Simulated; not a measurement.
# TiNi: first runs of a series

Aim: a self-consistent state of TiNi in the cell shown. Runs: free moments from the typed start. Methods of the runs shown: PAW.

Program: an electronic-structure code. Level of theory: DFT, LDA, PAW with the program's default frozen-core files, scalar-relativistic. These are calculated values, not measurements.

## (1) The structure to begin with

It takes space group P-1 (No. 2, triclinic). Conventional cell: a = 2.800 Å, b = 4.171 Å, c = 4.671 Å, α = 90.11°, β = 95.55°, γ = 90.02°. Ti (site symmetry 1) is surrounded by 7 Ni at 2.52 to 2.65 Å and 4 Ti at 2.80 to 2.92 Å. Ni (site symmetry 1) has 7 Ti at 2.52 to 2.65 Å and 4 Ni at 2.66 to 2.80 Å as nearest neighbours.

Structure file:

```xyz
4
Lattice="2.7999 0.0000 0.0000 -0.0013 4.1711 0.0000 -0.4519 -0.0091 4.6491" Properties=species:S:1:pos:R:3 pbc="T T T"
Ti    0.8971    1.0382    3.3086
Ti    1.4496    3.1238    1.3404
Ni    2.3688    3.1231    3.8213
Ni   -0.0221    1.0389    0.8278
```

Atoms are numbered in the order of the input: Ti1, Ti2, Ni3, Ni4.

## (2) Free moments from the typed start, PAW

Contents of input.yaml:

```yaml
crystal:
  lattice:
    - [2.799886, 0.0, 0.0]
    - [-0.001309, 4.1710899291, 0.0]
    - [-0.451859, -0.0090649934, 4.6490631623]
  atoms:
    - { symbol: Ti, position: [0.435392, 0.250447, 0.711678], spin: 1.0 }
    - { symbol: Ti, position: [0.564608, 0.749553, 0.288322], spin: 1.0 }
    - { symbol: Ni, position: [0.979041, 0.75054, 0.821953], spin: 1.5 }
    - { symbol: Ni, position: [0.020959, 0.24946, 0.178047], spin: 1.5 }
magnetization:
  spin_polarized: true
kpoints:
  mp_grid: { grid: [9, 8, 8] }
scf:
  occupations: { method: fermi_dirac, width: 0.05 }
  lower_state_search: "off"
hamiltonian:
  xc: lda
  pseudopotentials: { kind: paw }
output:
  forces: true
  stress: true
  eigenvalues: true
```

Started as:

```bash
dft run input.yaml --threads 2 --pin off --max-ram 6144MiB --backend cpu --events-out ev --progress --plain --runs-dir out
```

Output:

```text
Engine: dft
Pseudopotentials: kind: paw
Pseudopotential: Ti, paw, valence charge 12, recommended cutoff 420 eV (normal)
Pseudopotential: Ni, paw, valence charge 18, recommended cutoff 420 eV (normal)
Functional definition: SPW92
  exchange = slater_x
  correlation = pw_c
Crystal: 4 atoms, lattice volume = 54.294 Å³
Basis set: ecut = 420 eV, 1061 PW (Γ)
Bands: 39, of which v1, the nominal top of the filled ones, is band 30 counted from 1 (29 counted from 0)
Symmetry: 2 space group operations
Space group: P-1 (ITA 2), of the structure as read, at distance tolerance 3.8e-5 Å
Magnetic group: BNS 2.4 (UNI 4), of the structure as read, at distance tolerance 3.8e-5 Å
k-points: 290 of 576
Non-local potential: Ti, projectors of the file, l = 0: 3, l = 1: 2, l = 2: 3, l = 3: 1
Non-local potential: Ni, projectors of the file, l = 0: 3, l = 1: 2, l = 2: 3, l = 3: 1
PAW form: soft (Blöchl's): semilocal exchange-correlation on the pseudo side does not see the compensation charge
PAW frozen core: Ti, regenerated for the run's functional, and the local potential with it (the file was generated under x = pbe(κ = 0.804, μ = 0.2195149727645171), c = pbe(β = 0.06672455060314922))
PAW frozen core: Ni, regenerated for the run's functional, and the local potential with it (the file was generated under x = pbe(κ = 0.804, μ = 0.2195149727645171), c = pbe(β = 0.06672455060314922))
PAW one-centre angular grid: Ti, 590 points (default); XC on 64 Gauss nodes
PAW one-centre angular grid: Ni, 590 points (default); XC on 64 Gauss nodes
Initial density: superposition of atomic densities (chi_scale 0.1, normalization cell)
Starting moments: Σ|m| = 5 μB on 4 of 4 sites
Initial wavefunctions: pseudopotential atomic-orbital guess
Functional: x = slater, c = lda
SCF iter   1: F=—  HF=-16449.992691 eV  |F-HF|=—  |Δ(HF+E_count)|=         —  Δρ=1.60e-1 (↑1.06e-1 ↓1.60e-1)  dr2=1.54e1  dr2_m=6.57e0  M=0.911 μB ∫|m|=0.913 μB  β_m=0.30  ethr=3.10e-3  ⟨swp⟩=4.3  Hψ=68651  notcnv=0
preconditioner: auto → Kerker (q_TF=auto, 2.774 Å⁻¹)  [metal: Δε(μ)=0.001 eV  Ē_g=5.688 eV  σ=0.050 eV  W_gap=0.01  n_scr=20 (ndim 8)  ℏωp=26.7 eV  f_vac=0.000  D(μ)=3.76/eV (n_scr^D=40)]
spin=Collinear: Kerker preconditioning applied to the charge; magnetization (m = ρ↑ − ρ↓) channel mixes plain (no charge-response kernel on spin).
SCF iter   2: F=—  HF=-16449.165328 eV  |F-HF|=—  |Δ(HF+E_count)|=   8.27e-1  Δρ=1.14e-1 (↑1.14e-1 ↓3.62e-2)  dr2=3.44e0  dr2_m=2.08e0  M=1.302 μB ∫|m|=1.318 μB  β_m=0.30  ethr=3.10e-3  ⟨swp⟩=3.3  Hψ=44893  notcnv=0  defer=734
SCF iter   3: F=—  HF=-16448.947224 eV  |F-HF|=—  |Δ(HF+E_count)|=   2.18e-1  Δρ=7.82e-2 (↑5.38e-2 ↓7.82e-2)  dr2=2.70e0  dr2_m=1.85e0  M=0.928 μB ∫|m|=0.935 μB  β_m=0.30  ethr=3.10e-3  ⟨swp⟩=2.0  Hψ=38025  notcnv=0  defer=689
SCF iter   4: F=—  HF=-16448.776368 eV  |F-HF|=—  |Δ(HF+E_count)|=   1.71e-1  Δρ=4.69e-2 (↑4.69e-2 ↓3.52e-2)  dr2=2.85e-1  dr2_m=7.63e-1  M=1.034 μB ∫|m|=1.046 μB  β_m=0.30  ethr=3.10e-3  ⟨swp⟩=2.2  Hψ=33387  notcnv=0  defer=692
SCF iter   5: F=—  HF=-16448.943904 eV  |F-HF|=—  |Δ(HF+E_count)|=   1.68e-1  Δρ=5.78e-2 (↑2.93e-2 ↓5.78e-2)  dr2=1.60e0  dr2_m=7.13e-1  M=0.733 μB ∫|m|=0.741 μB  β_m=0.30  ethr=4.74e-4  ⟨swp⟩=3.0  Hψ=47062  notcnv=0  defer=679
SCF iter   6: F=—  HF=-16448.858608 eV  |F-HF|=—  |Δ(HF+E_count)|=   8.53e-2  Δρ=2.89e-2 (↑2.89e-2 ↓2.23e-2)  dr2=5.75e-2  dr2_m=3.19e-1  M=0.762 μB ∫|m|=0.773 μB  β_m=0.30  ethr=4.74e-4  ⟨swp⟩=2.6  Hψ=35893  notcnv=0  defer=676
SCF iter   7: F=—  HF=-16448.877470 eV  |F-HF|=—  |Δ(HF+E_count)|=   1.89e-2  Δρ=2.17e-2 (↑2.11e-2 ↓2.17e-2)  dr2=1.55e-3  dr2_m=2.28e-1  M=0.658 μB ∫|m|=0.666 μB  β_m=0.30  ethr=9.59e-5  ⟨swp⟩=2.0  Hψ=29815  notcnv=0  defer=690
SCF iter   8: F=—  HF=-16448.893187 eV  |F-HF|=—  |Δ(HF+E_count)|=   1.57e-2  Δρ=1.87e-2 (↑1.87e-2 ↓1.62e-2)  dr2=8.98e-3  dr2_m=1.50e-1  M=0.586 μB ∫|m|=0.595 μB  β_m=0.30  ethr=2.58e-6  ⟨swp⟩=2.0  Hψ=39750  notcnv=0  defer=690
SCF iter   9: F=—  HF=-16448.903214 eV  |F-HF|=—  |Δ(HF+E_count)|=   1.00e-2  Δρ=1.55e-2 (↑1.40e-2 ↓1.55e-2)  dr2=2.51e-3  dr2_m=1.08e-1  M=0.511 μB ∫|m|=0.519 μB  β_m=0.30  ethr=2.58e-6  ⟨swp⟩=2.0  Hψ=34025  notcnv=0  defer=690
Mixer restart at iter 9: flushing history
spin-set hold released at iteration 9 (site moments contracting): the magnetisation degrees of freedom join the quasi-Newton model from the next iteration; the mixer history was flushed
SCF iter  10: F=—  HF=-16448.910646 eV  |F-HF|=—  |Δ(HF+E_count)|=   7.43e-3  Δρ=1.30e-2 (↑1.30e-2 ↓1.16e-2)  dr2=8.99e-4  dr2_m=7.49e-2  M=0.453 μB ∫|m|=0.461 μB  β_m=0.56  ethr=2.58e-6  ⟨swp⟩=2.0  Hψ=27204  notcnv=0  defer=690
SCF iter  11: F=—  HF=-16448.974371 eV  |F-HF|=—  |Δ(HF+E_count)|=   6.37e-2  Δρ=2.45e-2 (↑1.52e-2 ↓2.45e-2)  dr2=6.82e-1  dr2_m=1.66e-2  M=0.217 μB ∫|m|=0.221 μB  β_m=0.16  ethr=1.50e-6  ⟨swp⟩=3.1  Hψ=50936  notcnv=0  defer=690  recentre
SCF iter  12: F=—  HF=-16448.921367 eV  |F-HF|=—  |Δ(HF+E_count)|=   5.30e-2  Δρ=8.29e-3 (↑8.29e-3 ↓7.59e-3)  dr2=2.28e-4  dr2_m=3.14e-2  M=0.328 μB ∫|m|=0.334 μB  β_m=0.55  ethr=1.50e-6  ⟨swp⟩=3.1  Hψ=53890  notcnv=0  defer=696
SCF iter  13: F=—  HF=-16448.930288 eV  |F-HF|=—  |Δ(HF+E_count)|=   8.92e-3  Δρ=1.18e-3 (↑1.18e-3 ↓8.69e-4)  dr2=5.05e-4  dr2_m=4.08e-4  M=0.075 μB ∫|m|=0.076 μB  β_m=0.78  ethr=3.80e-7  ⟨swp⟩=2.3  Hψ=43002  notcnv=0  defer=696
SCF iter  14: F=—  HF=-16448.930731 eV  |F-HF|=—  |Δ(HF+E_count)|=   4.43e-4  Δρ=3.46e-4 (↑3.46e-4 ↓3.01e-4)  dr2=6.71e-6  dr2_m=5.03e-5  M=0.022 μB ∫|m|=0.024 μB  β_m=0.89  ethr=3.80e-7  ⟨swp⟩=2.0  Hψ=32822  notcnv=0  defer=696
SCF iter  15: F=—  HF=-16448.930781 eV  |F-HF|=—  |Δ(HF+E_count)|=   4.94e-5  Δρ=3.54e-4 (↑3.54e-4 ↓2.65e-4)  dr2=1.08e-4  dr2_m=1.45e-5  M=0.015 μB ∫|m|=0.015 μB  β_m=0.89  ethr=1.12e-8  ⟨swp⟩=2.0  Hψ=40087  notcnv=0  defer=696
SCF iter  16: F=—  HF=-16448.930791 eV  |F-HF|=—  |Δ(HF+E_count)|=   1.01e-5  Δρ=1.58e-4 (↑1.53e-4 ↓1.58e-4)  dr2=2.26e-5  dr2_m=3.59e-6  M=0.007 μB ∫|m|=0.007 μB  β_m=0.90  ethr=1.12e-8  ⟨swp⟩=2.0  Hψ=40076  notcnv=0  defer=696
SCF iter  17: F=—  HF=-16448.930793 eV  |F-HF|=—  |Δ(HF+E_count)|=   2.58e-6  Δρ=1.24e-4 (↑1.01e-4 ↓1.24e-4)  dr2=2.25e-5  dr2_m=3.02e-7  M=0.002 μB ∫|m|=0.002 μB  β_m=0.91  ethr=1.12e-8  ⟨swp⟩=2.0  Hψ=34624  notcnv=0  defer=696
SCF iter  18: F=—  HF=-16448.930792 eV  |F-HF|=—  |Δ(HF+E_count)|=   1.11e-6  Δρ=2.23e-5 (↑1.29e-5 ↓2.23e-5)  dr2=5.17e-7  dr2_m=1.35e-8  M=0.000 μB ∫|m|=0.000 μB  β_m=0.76  ethr=1.12e-8  ⟨swp⟩=1.7  Hψ=25022  notcnv=0  defer=696
SCF iter  19: F=—  HF=-16448.930792 eV  |F-HF|=—  |Δ(HF+E_count)|=   2.69e-8  Δρ=1.19e-5 (↑1.19e-5 ↓1.08e-5)  dr2=2.37e-7  dr2_m=3.58e-10  M=0.000 μB ∫|m|=0.000 μB  β_m=0.76  ethr=8.62e-10  ⟨swp⟩=2.2  Hψ=27753  notcnv=0  defer=696
iter 20 did not close the SCF: its close was put off for a magnetic moment that had not settled (scf_convergence_deferred on its scf_iter line)
SCF iter  20: F=-16448.930792 eV  HF=-16448.930792 eV  |F-HF|=3.28e-8  |Δ(HF+E_count)|=   1.21e-8  Δρ=4.54e-6 (↑4.54e-6 ↓4.16e-6)  dr2=3.40e-8  dr2_m=6.74e-11  M=0.000 μB ∫|m|=0.000 μB  β_m=0.88  ethr=1.67e-10  ⟨swp⟩=8.3  Hψ=76973  notcnv=0
SCF iter  21: F=-16448.930792 eV  HF=-16448.930792 eV  |F-HF|=3.60e-10  |Δ(HF+E_count)|=   2.14e-9  Δρ=4.93e-7 (↑4.93e-7 ↓4.55e-7)  dr2=3.91e-10  dr2_m=4.65e-12  M=0.000 μB ∫|m|=0.000 μB  ethr=5.67e-11  ⟨swp⟩=2.0  Hψ=54612  notcnv=0
WARN: the starting moments were not kept: the SCF closed with an absolute magnetisation of 2.8e-6 μB, where they sum to 5 μB in size (4 sites). That is at most 0.1 of that sum. Measured as dr2_m measures the in/out step, that magnetisation stands 7.1e-13 eV from none, at or under the dr2_threshold of 1.0e-7 eV: it is no larger than a step whose dr2_m would equal this threshold. The system may hold no moment; this SCF shows only that its start led to no more than that. To try another start: raise the starting moments (crystal.atoms[].spin, magnetization.per_species, magnetization.initial_magnetization, or on a non-collinear deck that types none of these the spinor_matrix: blocks that start its atoms; where the total moment is fixed, keep their sum and leave initial_magnetization as it is; typed ones take the place of any that the run laid by itself, positive ones on a crystal's lanthanoids without a Hubbard term where scf.initial_density.shell_occupations: [] is typed) or, if the notice of its spin-set hold's release reads "site moments contracting" or "site moments show no strong build", lengthen the hold (scf.mixing.spin_hold: { on: { confirm: 4 } }). Each may lead to a state that holds a moment. A second SCF, from the converged charge density, with the starting moments and any scf.initial_density.shell_occupations laid on it anew, would have followed, and was not run: the deck does not ask for one (magnetization.retry_lost_moments is false, the default). To let it run, set magnetization.retry_lost_moments: true and run the deck again, where that key's refused combinations let it; where memory then withholds it, that run's warning says so.
SCF 1 converged in 21 iterations: F = -16448.930792 eV  dr2 = 3.91e-10
SCF converged after 21 iterations
Magnetization: 0.0000 μB (30.0000 up, 30.0000 down)
Absolute magnetization: 0.0000 μB (∫|ρ↑−ρ↓|, with the PAW one-centre terms)
Spin contamination: 0.0000 ħ² per cell (⟨S²⟩ above its minimum at these occupations)
Per-site moments (μB) at R_I (Å): [(2.510030294126931e-7, 1.041424488919092), (2.5100302954299803e-7, 1.0414244889190918), (6.110298593085001e-8, 1.041424488919092), (6.110298629950663e-8, 1.0414244889190918)]
Free energy (F): -16448.930792 eV
Harris-Foulkes:  -16448.930792 eV  (|F-HF|=3.60e-10)
Internal energy: -16448.889016 eV  (E = F + TS)
E sigma→0 (E₀):  -16448.909904 eV
Entropy (-TS):   -0.041776 eV (-10.444 meV/atom)
Fermi energy:    15.634714 eV
--- Per-component energies (eV) ---
  E_band       = -923.037989
  E_kinetic    = 1112.739802
  E_local      = -9395.696774  (includes V_loc(G=0)·N_el)
  E_nonlocal   = 1294.199092
  E_hartree    = 3958.966745
  E_xc         = -364.160603
  E_vxc        = -464.456108  (∫ρ·V_xc dr)
  E_paw        = -5120.152849  (= ΣΔE_a)
  E_vpaw       = -1387.756724  (= ΣTr[D̂ρ^β])
  E_aug_tail   = 0.001047  (compensation charges beyond the density's cutoff)
  E_ewald      = -7936.305617
  E_core_change = 1.520142  (= ΣΔE_core)
  E_smearing   = -0.041776  (= −TS)
  E_closure    = 0.000000  (closes the sum)
  Σ components = -16448.930792   (vs F -16448.930792, Δ=0.00e0)
--- Forces (eV/Å), atoms counted from 1 ---
  atom   1  Ti    -0.08702162    -0.00857712     0.32049597
  atom   2  Ti     0.08702162     0.00857712    -0.32049597
  atom   3  Ni    -0.06149887    -0.01102581     0.17144965
  atom   4  Ni     0.06149887     0.01102581    -0.17144965
  max |Σ_I F_I| component: 0.00e0 eV/Å
--- Stress (GPa, compression-positive) ---
      -11.511476       0.008790      -0.450188
        0.008790     -12.277392       0.144562
       -0.450188       0.144562     -11.950199
  P = ⅓ Tr σ = -11.9130 GPa (-119.130 kbar)
--- Band table (eV; the first three rows and the last of 580) ---
  k-point 0 ↑: bands = ["-87.0223", "-87.0176", "-47.9045", "-47.8716", "-47.8331", "-47.8168", "-47.7852", "-47.7831", "-40.7720", "-40.7223", "-17.4298", "-17.4026", "-17.2347", "-17.2083", "-17.0434", "-17.0303", "8.0308", "11.4315", "11.9448", "11.9972", "12.0644", "13.3528", "13.5060", "13.5984", "13.8807", "14.0609", "14.1148", "14.2594", "15.1197", "15.7501", "15.7578", "15.9610", "16.6657", "17.9706", "17.9835", "18.1515", "18.3532", "18.4148", "18.5164"]
  k-point 1 ↑: bands = ["-87.0223", "-87.0176", "-47.9044", "-47.8716", "-47.8331", "-47.8169", "-47.7852", "-47.7831", "-40.7709", "-40.7231", "-17.4264", "-17.3978", "-17.2382", "-17.2150", "-17.0431", "-17.0307", "8.1541", "11.4270", "11.9186", "12.0524", "12.0849", "13.3585", "13.4392", "13.6395", "13.8750", "14.0262", "14.0366", "14.2081", "15.0317", "15.7171", "15.7643", "15.9468", "16.4576", "17.9463", "18.1091", "18.1678", "18.2353", "18.3715", "18.5949"]
  k-point 2 ↑: bands = ["-87.0223", "-87.0177", "-47.9043", "-47.8717", "-47.8329", "-47.8172", "-47.7853", "-47.7831", "-40.7682", "-40.7253", "-17.4177", "-17.3845", "-17.2472", "-17.2330", "-17.0421", "-17.0319", "8.5120", "11.2236", "11.9626", "12.1347", "12.2096", "13.2542", "13.3716", "13.7136", "13.8141", "13.8614", "13.9693", "14.1267", "14.8874", "15.6896", "15.7364", "15.8997", "16.1815", "17.6195", "17.9099", "18.0614", "18.2201", "18.3995", "19.3126"]
  k-point 289 ↓: bands = ["-87.0200", "-87.0157", "-47.9005", "-47.8710", "-47.8333", "-47.8290", "-47.8086", "-47.8018", "-40.7016", "-40.6636", "-17.5611", "-17.5172", "-17.3623", "-17.3233", "-17.1982", "-17.1633", "11.4199", "12.3037", "12.5491", "12.6199", "12.6431", "12.9373", "13.0329", "13.3200", "13.6609", "13.8174", "13.9229", "14.3680", "14.5515", "14.8939", "15.6662", "15.9822", "16.7446", "16.9833", "17.8434", "18.2176", "18.8359", "20.2760", "21.0812"]
```

It took 47 s on 2 threads of AMD EPYC 7B13 (Zen 3), shared host; peak memory 1 GiB.

In short: total moment 0.00 μB; site moments Ti1 0.00, Ti2 0.00, Ni3 0.00, Ni4 0.00 μB; pressure -11.91 GPa; no gap.

## (3) Results

| quantity | value |
| --- | --- |
| free moments from the typed start (PAW) | pressure -11.91 GPa; largest moment 0.00 μB; gap none |

What this shows: This start lost its moments, so the planned magnetic runs were dropped; another start might keep them. There is no gap at this level; the crystal is a metal here.
